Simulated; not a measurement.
# CdAsP: from the listed structure to its properties

This session takes CdAsP and sets out to find the equilibrium cell and see whether it has a gap, which orbitals make up the states near it and how charge is shared.

Program: an electronic-structure code. Level of theory: DFT r2SCAN, scalar-relativistic, plane waves, PAW. These are calculated values, not measurements.

### Step 1. The starting structure

Symmetry: I2_12_12_1, No. 24, orthorhombic system. Conventional cell: a = 4.642 Å, b = 7.865 Å, c = 8.123 Å, α = 90.00°, β = 90.00°, γ = 90.00°. Cd (site symmetry 2) is surrounded by 2 P at 2.65 Å and 2 As at 2.77 Å. P (site symmetry 2) has 2 As at 2.35 Å and 2 Cd at 2.65 Å as nearest neighbours. Around As (site symmetry 2) lie 2 P at 2.35 Å and 2 Cd at 2.77 Å.

Coordinates:

```xyz
6
Lattice="-2.3210 3.9323 4.0615 2.3210 -3.9323 4.0615 2.3210 3.9323 -4.0615" Properties=species:S:1:pos:R:3 pbc="T T T"
Cd    0.6471    0.0000    2.0307
Cd   -0.6471    3.9323    2.0307
P     2.3210    1.9662    2.6294
P     0.0000    1.9662    5.4935
As    1.1605    3.4262    4.0615
As    1.1605    4.4384    0.0000
```

The structure comes from the Materials Project (structure only).

### Step 2. A first look at the start

File input.yaml:

```yaml
crystal:
  lattice:
    - [-2.320982, 3.932303, 4.061461]
    - [2.320982, -3.932303, 4.061461]
    - [2.320982, 3.932303, -4.061461]
  atoms:
    - { symbol: Cd, position: [0.25, 0.38941, 0.13941] }
    - { symbol: Cd, position: [0.75, 0.11059, 0.36059] }
    - { symbol: P, position: [0.573703, 0.823703, 0.75] }
    - { symbol: P, position: [0.926297, 0.676297, 0.25] }
    - { symbol: As, position: [0.935653, 0.75, 0.685653] }
    - { symbol: As, position: [0.564347, 0.25, 0.814347] }
basis:
  ecutwfc: 500
kpoints:
  mp_grid: { grid: [4, 4, 4] }
hamiltonian:
  xc: r2scan
scf:
  occupations: { method: gaussian, width: 0.1 }
output:
  forces: true
  stress: true
  eigenvalues: true
```

Run with:

```sh
> dft run input.yaml --threads 1 --pin off --max-ram 2560MiB --backend cpu --events-out ev --progress --plain --runs-dir out
```

The log of the run (excerpt; [...] marks lines left out):

```text
[...]
SCF converged after 8 iterations
Free energy (F): -27784.695195 eV
[...]
E sigma→0 (E₀):  -27784.695195 eV
Fermi energy:    8.147466 eV
[...]
--- Forces (eV/Å), atoms counted from 1 ---
  atom   1  Cd    -0.02223268    -0.00000000     0.00000000
  atom   2  Cd     0.02223268    -0.00000000    -0.00000000
  atom   3  P      0.00000000     0.00000000     0.20610359
  atom   4  P      0.00000000     0.00000000    -0.20610359
  atom   5  As     0.00000000    -0.16333341    -0.00000000
  atom   6  As    -0.00000000     0.16333341     0.00000000
[...]
--- Stress (GPa, compression-positive) ---
       -1.743095      -0.000000       0.000000
       -0.000000      -2.044928       0.000000
        0.000000       0.000000      -1.779820
  P = ⅓ Tr σ = -1.8559 GPa (-18.559 kbar)
--- Band table (eV; the first three rows and the last of 18) ---
[...]
```

Wall time 33 s (1 thread of Arm Neoverse V1, shared host); peak memory 0.76 GiB.

The probe gives pressure -1.9 GPa, largest force 0.21 eV/Å, gap on this mesh 0.75 eV. The gap decides the next run's mesh: 8×8×8 points and a smearing of 0.02 eV.

(Continued in part 2 of 3.)
